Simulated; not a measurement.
**PdSiH3+ (singlet): B2PLYP, RKS PBE0, RPA-PBE over a scan of the distance Si2–H3, def2-SVP**

Aim: run PdSiH3+ (singlet) with these functionals over a scan of the distance Si2–H3, and hold them against the top wave-function level at the same points.

Method: def2-SVP, all electrons in the functionals, frozen cores in the correlation of double hybrids and RPA; program: unnamed code, Gaussian basis.

To be run: B2PLYP, RKS PBE0, RPA-PBE, at 1.200 Å; 1.329 Å; 1.477 Å; 1.594 Å; 1.799 Å; 2.019 Å; 2.365 Å; 2.689 Å; 3.324 Å; 4.060 Å; 5.098 Å.

19 further runs of the same task are left out: 3 for a mislabelled method, 9 that didn't finish, 7 set aside as unsound or not needed.

### 1 The geometry

The geometry derives from a PBE0/def2-TZVP stationary point (not a proven minimum). One bond is set to the value named and the two fragments are kept rigid. No spin-orbit coupling is included. Elements past krypton take def2 core potentials.

5 atoms, charge 1, spin multiplicity 1.

Atoms are counted from 1 here; the program's logs count them from 0.

Bond lengths: Pd1–Si2 2.178 Å, Pd1–H5 1.643 Å, Si2–H3 1.477 Å, Si2–H4 1.477 Å, Si2–H5 1.719 Å. Angles: Si2–Pd1–H5 51.2°, Pd1–Si2–H3 122.5°, Pd1–Si2–H4 122.5°, Pd1–Si2–H5 48.1°, H3–Si2–H4 113.8°, H3–Si2–H5 115.7°, H4–Si2–H5 115.7°, Pd1–H5–Si2 80.7°.

No dispersion term is added.

The geometry shown and the zero of energy belong to the point 1.477 Å. The yardstick, UCCSD(T), and other wave-function levels (R restricted, U unrestricted, valence and pair active spaces) come from earlier runs.

### 2 B2PLYP, 1.200 Å

The input, in.yaml:

```yaml
crystal:
  periodic: [false, false, false]
  atoms:
    - {symbol: Pd, position_ang: [-0.008645, -0.001701, 0.494687]}
    - {symbol: Si, position_ang: [-0.003088, -0.001701, -1.682935]}
    - {symbol: H, position_ang: [-0.123432, -1.006751, -2.327445]}
    - {symbol: H, position_ang: [-0.151231, 1.235508, -2.476323]}
    - {symbol: H, position_ang: [1.273459, -0.001701, -0.532356]}
basis:
  gaussian: {orbitals: def2-SVP}
total_charge: 1
magnetization: {spin_polarized: true, initial_magnetization: 0}
hamiltonian: {xc: {name: B2PLYP}}
correlation: {electrons: outside_noble_gas}
```

Run with:

```console
$ dft run in.yaml --threads 1 --pin off --events-out ev --progress --plain --max-ram 2393MiB
```

The log of the run, shortened:

```text
Functional definition: B2PLYP
  name "B2PLYP"
  cite "Grimme, J. Chem. Phys. 124, 034108 (2006) doi:10.1063/1.2148954"
  cite "Becke, Phys. Rev. A 38, 3098 (1988) doi:10.1103/PhysRevA.38.3098"
  cite "Lee, Yang & Parr, Phys. Rev. B 37, 785 (1988) doi:10.1103/PhysRevB.37.785"
[...]
652 factors; integrals over basis functions are off by at most 1.2e-3 eV
[...]
mean field -11381.48296073 eV, -418.2617841606 hartree, gradient 5.6e-6 eV, S^2 0.000000; 3 other end points of the search recorded, 0 dependent functions left out
9 core orbitals not correlated: weight in the atoms' cores, before any rotation towards them, 1.000 or more for the frozen orbitals, at most 0.000 for the correlated occupied ones
reference -11381.48310071 eV, -418.2617893048 hartree; 8, 8 occupied and 47, 47 virtual orbitals, 652 factors
second order -12.05295507 eV of doubles, -0.00000000 eV of singles
Total energy: -11384.73739858 eV, -418.3813825456 hartree
```

Run time: 6 s. Hardware: 1 thread of Intel Xeon Platinum 8488C, shared host.

From the report: ⟨S²⟩ of the determinant 0.000 (pure singlet: 0.00).

### 3 B2PLYP, 1.329 Å

The input, in.yaml:

```yaml
crystal:
  periodic: [false, false, false]
  atoms:
    - {symbol: Pd, position_ang: [-0.008550, -0.000910, 0.495195]}
    - {symbol: Si, position_ang: [-0.002993, -0.000910, -1.682427]}
    - {symbol: H, position_ang: [-0.136274, -1.114002, -2.396223]}
    - {symbol: H, position_ang: [-0.151136, 1.236299, -2.475815]}
    - {symbol: H, position_ang: [1.273554, -0.000910, -0.531848]}
basis:
  gaussian: {orbitals: def2-SVP}
total_charge: 1
magnetization: {spin_polarized: true, initial_magnetization: 0}
hamiltonian: {xc: {name: B2PLYP}}
correlation: {electrons: outside_noble_gas}
```

Same command.

The log of the run, shortened:

```text
Functional definition: B2PLYP
  name "B2PLYP"
  cite "Grimme, J. Chem. Phys. 124, 034108 (2006) doi:10.1063/1.2148954"
  cite "Becke, Phys. Rev. A 38, 3098 (1988) doi:10.1103/PhysRevA.38.3098"
  cite "Lee, Yang & Parr, Phys. Rev. B 37, 785 (1988) doi:10.1103/PhysRevB.37.785"
[...]
651 factors; integrals over basis functions are off by at most 1.3e-3 eV
[...]
mean field -11382.34971480 eV, -418.2936367851 hartree, gradient 1.2e-6 eV, S^2 0.000000; 2 other end points of the search recorded, 0 dependent functions left out
9 core orbitals not correlated: weight in the atoms' cores, before any rotation towards them, 1.000 or more for the frozen orbitals, at most 0.000 for the correlated occupied ones
reference -11382.34985594 eV, -418.2936419721 hartree; 8, 8 occupied and 47, 47 virtual orbitals, 651 factors
second order -12.05581953 eV of doubles, -0.00000000 eV of singles
Total energy: -11385.60492722 eV, -418.4132636350 hartree
```

Run time: 7 s. Hardware: 1 thread of Intel Xeon Platinum 8488C, shared host.

From the report: ⟨S²⟩ of the determinant 0.000 (pure singlet: 0.00).

### 4 B2PLYP, 1.477 Å

The input, in.yaml:

```yaml
crystal:
  periodic: [false, false, false]
  atoms:
    - {symbol: Pd, position_ang: [-0.008441, 0.000000, 0.495778]}
    - {symbol: Si, position_ang: [-0.002884, 0.000000, -1.681844]}
    - {symbol: H, position_ang: [-0.151027, -1.237209, -2.475232]}
    - {symbol: H, position_ang: [-0.151027, 1.237209, -2.475232]}
    - {symbol: H, position_ang: [1.273663, 0.000000, -0.531265]}
basis:
  gaussian: {orbitals: def2-SVP}
total_charge: 1
magnetization: {spin_polarized: true, initial_magnetization: 0}
hamiltonian: {xc: {name: B2PLYP}}
correlation: {electrons: outside_noble_gas}
```

Launched as before.

The log of the run, shortened:

```text
Functional definition: B2PLYP
  name "B2PLYP"
  cite "Grimme, J. Chem. Phys. 124, 034108 (2006) doi:10.1063/1.2148954"
  cite "Becke, Phys. Rev. A 38, 3098 (1988) doi:10.1103/PhysRevA.38.3098"
  cite "Lee, Yang & Parr, Phys. Rev. B 37, 785 (1988) doi:10.1103/PhysRevB.37.785"
[...]
652 factors; integrals over basis functions are off by at most 1.3e-3 eV
[...]
mean field -11382.60386115 eV, -418.3029764912 hartree, gradient 3.3e-6 eV, S^2 0.000000; 2 other end points of the search recorded, 0 dependent functions left out
9 core orbitals not correlated: weight in the atoms' cores, before any rotation towards them, 1.000 or more for the frozen orbitals, at most 0.000 for the correlated occupied ones
reference -11382.60400322 eV, -418.3029817123 hartree; 8, 8 occupied and 47, 47 virtual orbitals, 652 factors
second order -12.07894288 eV of doubles, -0.00000000 eV of singles
Total energy: -11385.86531780 eV, -418.4228328125 hartree
```

Run time: 6 s. Hardware: 1 thread of Intel Xeon Platinum 8488C, shared host.

From the report: ⟨S²⟩ of the determinant 0.000 (pure singlet: 0.00).

### 5 B2PLYP, 1.594 Å

The input, in.yaml:

```yaml
crystal:
  periodic: [false, false, false]
  atoms:
    - {symbol: Pd, position_ang: [-0.008355, 0.000717, 0.496238]}
    - {symbol: Si, position_ang: [-0.002798, 0.000717, -1.681384]}
    - {symbol: H, position_ang: [-0.162656, -1.334323, -2.537509]}
    - {symbol: H, position_ang: [-0.150941, 1.237926, -2.474772]}
    - {symbol: H, position_ang: [1.273749, 0.000717, -0.530805]}
basis:
  gaussian: {orbitals: def2-SVP}
total_charge: 1
magnetization: {spin_polarized: true, initial_magnetization: 0}
hamiltonian: {xc: {name: B2PLYP}}
correlation: {electrons: outside_noble_gas}
```

The command is unchanged.

The log of the run, shortened:

```text
Functional definition: B2PLYP
  name "B2PLYP"
  cite "Grimme, J. Chem. Phys. 124, 034108 (2006) doi:10.1063/1.2148954"
  cite "Becke, Phys. Rev. A 38, 3098 (1988) doi:10.1103/PhysRevA.38.3098"
  cite "Lee, Yang & Parr, Phys. Rev. B 37, 785 (1988) doi:10.1103/PhysRevB.37.785"
[...]
654 factors; integrals over basis functions are off by at most 1.3e-3 eV
[...]
mean field -11382.48009131 eV, -418.2984280336 hartree, gradient 3.6e-6 eV, S^2 0.000000; 3 other end points of the search recorded, 0 dependent functions left out
9 core orbitals not correlated: weight in the atoms' cores, before any rotation towards them, 1.000 or more for the frozen orbitals, at most 0.000 for the correlated occupied ones
reference -11382.48023394 eV, -418.2984332750 hartree; 8, 8 occupied and 47, 47 virtual orbitals, 654 factors
second order -12.11061375 eV of doubles, -0.00000000 eV of singles
Total energy: -11385.75009965 eV, -418.4185986235 hartree
```

It took 6.5 s on 1 thread of Intel Xeon Platinum 8488C, shared host.

From the report: ⟨S²⟩ of the determinant 0.000 (pure singlet: 0.00).

From 1.477 Å: +2.7 kcal/mol.

### 6 B2PLYP, 1.799 Å

The input, in.yaml:

```yaml
crystal:
  periodic: [false, false, false]
  atoms:
    - {symbol: Pd, position_ang: [-0.008205, 0.001975, 0.497045]}
    - {symbol: Si, position_ang: [-0.002648, 0.001975, -1.680577]}
    - {symbol: H, position_ang: [-0.183064, -1.504761, -2.646806]}
    - {symbol: H, position_ang: [-0.150791, 1.239184, -2.473965]}
    - {symbol: H, position_ang: [1.273899, 0.001975, -0.529998]}
basis:
  gaussian: {orbitals: def2-SVP}
total_charge: 1
magnetization: {spin_polarized: true, initial_magnetization: 0}
hamiltonian: {xc: {name: B2PLYP}}
correlation: {electrons: outside_noble_gas}
```

Same command.

The log of the run, shortened:

```text
Functional definition: B2PLYP
  name "B2PLYP"
  cite "Grimme, J. Chem. Phys. 124, 034108 (2006) doi:10.1063/1.2148954"
  cite "Becke, Phys. Rev. A 38, 3098 (1988) doi:10.1103/PhysRevA.38.3098"
  cite "Lee, Yang & Parr, Phys. Rev. B 37, 785 (1988) doi:10.1103/PhysRevB.37.785"
[...]
655 factors; integrals over basis functions are off by at most 1.1e-3 eV
[...]
mean field -11381.91882005 eV, -418.2778016952 hartree, gradient 6.7e-6 eV, S^2 0.000000; 2 other end points of the search recorded, 0 dependent functions left out
9 core orbitals not correlated: weight in the atoms' cores, before any rotation towards them, 1.000 or more for the frozen orbitals, at most 0.000 for the correlated occupied ones
reference -11381.91896348 eV, -418.2778069660 hartree; 8, 8 occupied and 47, 47 virtual orbitals, 655 factors
second order -12.19495341 eV of doubles, -0.00000000 eV of singles
Total energy: -11385.21160090 eV, -418.3988091594 hartree
```

It took 6.5 s on 1 thread of Intel Xeon Platinum 8488C, shared host.

From the report: ⟨S²⟩ of the determinant 0.000 (pure singlet: 0.00).

From 1.477 Å: +15.1 kcal/mol.

### 7 B2PLYP, 2.019 Å

The input, in.yaml:

```yaml
crystal:
  periodic: [false, false, false]
  atoms:
    - {symbol: Pd, position_ang: [-0.008043, 0.003326, 0.497911]}
    - {symbol: Si, position_ang: [-0.002486, 0.003326, -1.679711]}
    - {symbol: H, position_ang: [-0.204965, -1.687669, -2.764100]}
    - {symbol: H, position_ang: [-0.150629, 1.240535, -2.473099]}
    - {symbol: H, position_ang: [1.274061, 0.003326, -0.529132]}
basis:
  gaussian: {orbitals: def2-SVP}
total_charge: 1
magnetization: {spin_polarized: true, initial_magnetization: 0}
hamiltonian: {xc: {name: B2PLYP}}
correlation: {electrons: outside_noble_gas}
```

The command is unchanged.

The log of the run, shortened:

```text
Functional definition: B2PLYP
  name "B2PLYP"
  cite "Grimme, J. Chem. Phys. 124, 034108 (2006) doi:10.1063/1.2148954"
  cite "Becke, Phys. Rev. A 38, 3098 (1988) doi:10.1103/PhysRevA.38.3098"
  cite "Lee, Yang & Parr, Phys. Rev. B 37, 785 (1988) doi:10.1103/PhysRevB.37.785"
[...]
654 factors; integrals over basis functions are off by at most 1.1e-3 eV
[...]
mean field -11381.12428215 eV, -418.2486029659 hartree, gradient 8.0e-6 eV, S^2 0.000000; 4 other end points of the search recorded, 0 dependent functions left out
9 core orbitals not correlated: weight in the atoms' cores, before any rotation towards them, 1.000 or more for the frozen orbitals, at most 0.000 for the correlated occupied ones
reference -11381.12442681 eV, -418.2486082819 hartree; 8, 8 occupied and 47, 47 virtual orbitals, 654 factors
second order -12.33078130 eV of doubles, -0.00000000 eV of singles
Total energy: -11384.45373776 eV, -418.3709582027 hartree
```

Wall time 7 s (1 thread of Intel Xeon Platinum 8488C, shared host).

From the report: ⟨S²⟩ of the determinant 0.000 (pure singlet: 0.00).

From 1.477 Å: +32.6 kcal/mol.

### 8 B2PLYP, 2.365 Å

The input, in.yaml:

```yaml
crystal:
  periodic: [false, false, false]
  atoms:
    - {symbol: Pd, position_ang: [-0.007789, 0.005450, 0.499273]}
    - {symbol: Si, position_ang: [-0.002232, 0.005450, -1.678349]}
    - {symbol: H, position_ang: [-0.239410, -1.975335, -2.948572]}
    - {symbol: H, position_ang: [-0.150375, 1.242659, -2.471737]}
    - {symbol: H, position_ang: [1.274315, 0.005450, -0.527770]}
basis:
  gaussian: {orbitals: def2-SVP}
total_charge: 1
magnetization: {spin_polarized: true, initial_magnetization: 0}
hamiltonian: {xc: {name: B2PLYP}}
correlation: {electrons: outside_noble_gas}
```

The command is unchanged.

The log of the run, shortened:

```text
Functional definition: B2PLYP
  name "B2PLYP"
  cite "Grimme, J. Chem. Phys. 124, 034108 (2006) doi:10.1063/1.2148954"
  cite "Becke, Phys. Rev. A 38, 3098 (1988) doi:10.1103/PhysRevA.38.3098"
  cite "Lee, Yang & Parr, Phys. Rev. B 37, 785 (1988) doi:10.1103/PhysRevB.37.785"
[...]
654 factors; integrals over basis functions are off by at most 1.1e-3 eV
[...]
mean field -11379.94871768 eV, -418.2054017683 hartree, gradient 8.8e-6 eV, S^2 0.316752; 4 other end points of the search recorded, 0 dependent functions left out
9 core orbitals not correlated: weight in the atoms' cores, before any rotation towards them, 1.000 or more for the frozen orbitals, at most 0.000 for the correlated occupied ones
reference -11379.94886806 eV, -418.2054072949 hartree; 8, 8 occupied and 47, 47 virtual orbitals, 654 factors
second order -12.06220566 eV of doubles, -0.00000000 eV of singles
Total energy: -11383.20566359 eV, -418.3250923230 hartree
```

Wall time 10 s (1 thread of Intel Xeon Platinum 8488C, shared host).

From the report: ⟨S²⟩ of the determinant 0.317 (pure singlet: 0.00).

From 1.477 Å: +61.3 kcal/mol.

### 9 B2PLYP, 2.689 Å

The input, in.yaml:

```yaml
crystal:
  periodic: [false, false, false]
  atoms:
    - {symbol: Pd, position_ang: [-0.007551, 0.007438, 0.500548]}
    - {symbol: Si, position_ang: [-0.001994, 0.007438, -1.677074]}
    - {symbol: H, position_ang: [-0.271665, -2.244709, -3.121314]}
    - {symbol: H, position_ang: [-0.150137, 1.244647, -2.470462]}
    - {symbol: H, position_ang: [1.274553, 0.007438, -0.526495]}
basis:
  gaussian: {orbitals: def2-SVP}
total_charge: 1
magnetization: {spin_polarized: true, initial_magnetization: 0}
hamiltonian: {xc: {name: B2PLYP}}
correlation: {electrons: outside_noble_gas}
```

The command is unchanged.

The log of the run, shortened:

```text
Functional definition: B2PLYP
  name "B2PLYP"
  cite "Grimme, J. Chem. Phys. 124, 034108 (2006) doi:10.1063/1.2148954"
  cite "Becke, Phys. Rev. A 38, 3098 (1988) doi:10.1103/PhysRevA.38.3098"
  cite "Lee, Yang & Parr, Phys. Rev. B 37, 785 (1988) doi:10.1103/PhysRevB.37.785"
[...]
654 factors; integrals over basis functions are off by at most 1.1e-3 eV
[...]
mean field -11379.41041465 eV, -418.1856194970 hartree, gradient 1.8e-6 eV, S^2 0.725443; 7 other end points of the search recorded, 0 dependent functions left out
9 core orbitals not correlated: weight in the atoms' cores, before any rotation towards them, 1.000 or more for the frozen orbitals, at most 0.000 for the correlated occupied ones
reference -11379.41057325 eV, -418.1856253253 hartree; 8, 8 occupied and 47, 47 virtual orbitals, 654 factors
second order -11.60577228 eV of doubles, -0.00000000 eV of singles
Total energy: -11382.54413176 eV, -418.3007814767 hartree
```

Wall time 10 s (1 thread of Intel Xeon Platinum 8488C, shared host).

From the report: ⟨S²⟩ of the determinant 0.725 (pure singlet: 0.00). The determinant is far from a pure spin state, so its energy mixes those of several spin states (harmless only where they are near-degenerate, as at dissociation).

From 1.477 Å: +76.6 kcal/mol.

### 10 B2PLYP, 3.324 Å

The input, in.yaml:

```yaml
crystal:
  periodic: [false, false, false]
  atoms:
    - {symbol: Pd, position_ang: [-0.007084, 0.011336, 0.503048]}
    - {symbol: Si, position_ang: [-0.001527, 0.011336, -1.674574]}
    - {symbol: H, position_ang: [-0.334880, -2.772650, -3.459868]}
    - {symbol: H, position_ang: [-0.149670, 1.248545, -2.467962]}
    - {symbol: H, position_ang: [1.275020, 0.011336, -0.523995]}
basis:
  gaussian: {orbitals: def2-SVP}
total_charge: 1
magnetization: {spin_polarized: true, initial_magnetization: 0}
hamiltonian: {xc: {name: B2PLYP}}
correlation: {electrons: outside_noble_gas}
```

The command is unchanged.

The log of the run, shortened:

```text
Functional definition: B2PLYP
  name "B2PLYP"
  cite "Grimme, J. Chem. Phys. 124, 034108 (2006) doi:10.1063/1.2148954"
  cite "Becke, Phys. Rev. A 38, 3098 (1988) doi:10.1103/PhysRevA.38.3098"
  cite "Lee, Yang & Parr, Phys. Rev. B 37, 785 (1988) doi:10.1103/PhysRevB.37.785"
[...]
655 factors; integrals over basis functions are off by at most 1.1e-3 eV
[...]
mean field -11379.08547507 eV, -418.1736781875 hartree, gradient 2.8e-6 eV, S^2 0.976498; 7 other end points of the search recorded, 0 dependent functions left out
9 core orbitals not correlated: weight in the atoms' cores, before any rotation towards them, 1.000 or more for the frozen orbitals, at most 0.000 for the correlated occupied ones
reference -11379.08564723 eV, -418.1736845146 hartree; 8, 8 occupied and 47, 47 virtual orbitals, 655 factors
second order -11.41564506 eV of doubles, -0.00000000 eV of singles
Total energy: -11382.16787140 eV, -418.2869541635 hartree
```

It took 10 s on 1 thread of Intel Xeon Platinum 8488C, shared host.

From the report: ⟨S²⟩ of the determinant 0.976 (pure singlet: 0.00). The determinant is far from a pure spin state, so its energy mixes those of several spin states (harmless only where they are near-degenerate, as at dissociation).

From 1.477 Å: +85.3 kcal/mol.

### 11 B2PLYP, 4.060 Å

The input, in.yaml:

```yaml
crystal:
  periodic: [false, false, false]
  atoms:
    - {symbol: Pd, position_ang: [-0.006543, 0.015854, 0.505945]}
    - {symbol: Si, position_ang: [-0.000986, 0.015854, -1.671677]}
    - {symbol: H, position_ang: [-0.408151, -3.384562, -3.852270]}
    - {symbol: H, position_ang: [-0.149129, 1.253063, -2.465065]}
    - {symbol: H, position_ang: [1.275561, 0.015854, -0.521098]}
basis:
  gaussian: {orbitals: def2-SVP}
total_charge: 1
magnetization: {spin_polarized: true, initial_magnetization: 0}
hamiltonian: {xc: {name: B2PLYP}}
correlation: {electrons: outside_noble_gas}
```

Launched as before.

The log of the run, shortened:

```text
Functional definition: B2PLYP
  name "B2PLYP"
  cite "Grimme, J. Chem. Phys. 124, 034108 (2006) doi:10.1063/1.2148954"
  cite "Becke, Phys. Rev. A 38, 3098 (1988) doi:10.1103/PhysRevA.38.3098"
  cite "Lee, Yang & Parr, Phys. Rev. B 37, 785 (1988) doi:10.1103/PhysRevB.37.785"
[...]
655 factors; integrals over basis functions are off by at most 1.1e-3 eV
[...]
mean field -11379.00796823 eV, -418.1708298637 hartree, gradient 7.6e-6 eV, S^2 1.027348; 6 other end points of the search recorded, 0 dependent functions left out
9 core orbitals not correlated: weight in the atoms' cores, before any rotation towards them, 1.000 or more for the frozen orbitals, at most 0.000 for the correlated occupied ones
reference -11379.00815540 eV, -418.1708367420 hartree; 8, 8 occupied and 47, 47 virtual orbitals, 655 factors
second order -11.38601384 eV of doubles, -0.00000000 eV of singles
Total energy: -11382.08237913 eV, -418.2838123806 hartree
```

Run time: 10 s. Hardware: 1 thread of Intel Xeon Platinum 8488C, shared host.

From the report: ⟨S²⟩ of the determinant 1.027 (pure singlet: 0.00). The determinant is far from a pure spin state, so its energy mixes those of several spin states (harmless only where they are near-degenerate, as at dissociation).

From 1.477 Å: +87.2 kcal/mol.

### 12 B2PLYP, 5.098 Å

The input, in.yaml:

```yaml
crystal:
  periodic: [false, false, false]
  atoms:
    - {symbol: Pd, position_ang: [-0.005780, 0.022225, 0.510030]}
    - {symbol: Si, position_ang: [-0.000223, 0.022225, -1.667592]}
    - {symbol: H, position_ang: [-0.511485, -4.247558, -4.405686]}
    - {symbol: H, position_ang: [-0.148366, 1.259434, -2.460980]}
    - {symbol: H, position_ang: [1.276324, 0.022225, -0.517013]}
basis:
  gaussian: {orbitals: def2-SVP}
total_charge: 1
magnetization: {spin_polarized: true, initial_magnetization: 0}
hamiltonian: {xc: {name: B2PLYP}}
correlation: {electrons: outside_noble_gas}
```

The command is unchanged.

The log of the run, shortened:

```text
Functional definition: B2PLYP
  name "B2PLYP"
  cite "Grimme, J. Chem. Phys. 124, 034108 (2006) doi:10.1063/1.2148954"
  cite "Becke, Phys. Rev. A 38, 3098 (1988) doi:10.1103/PhysRevA.38.3098"
  cite "Lee, Yang & Parr, Phys. Rev. B 37, 785 (1988) doi:10.1103/PhysRevB.37.785"
[...]
654 factors; integrals over basis functions are off by at most 1.1e-3 eV
[...]
mean field -11378.99077406 eV, -418.1701979898 hartree, gradient 3.0e-6 eV, S^2 1.035376; 6 other end points of the search recorded, 0 dependent functions left out
9 core orbitals not correlated: weight in the atoms' cores, before any rotation towards them, 1.000 or more for the frozen orbitals, at most 0.000 for the correlated occupied ones
reference -11378.99097587 eV, -418.1702054062 hartree; 8, 8 occupied and 47, 47 virtual orbitals, 654 factors
second order -11.38100396 eV of doubles, -0.00000000 eV of singles
Total energy: -11382.06384694 eV, -418.2831313352 hartree
```

It took 9.5 s on 1 thread of Intel Xeon Platinum 8488C, shared host.

From the report: ⟨S²⟩ of the determinant 1.035 (pure singlet: 0.00). The determinant is far from a pure spin state, so its energy mixes those of several spin states (harmless only where they are near-degenerate, as at dissociation).

From 1.477 Å: +87.7 kcal/mol.

[end of part 1 of 3]
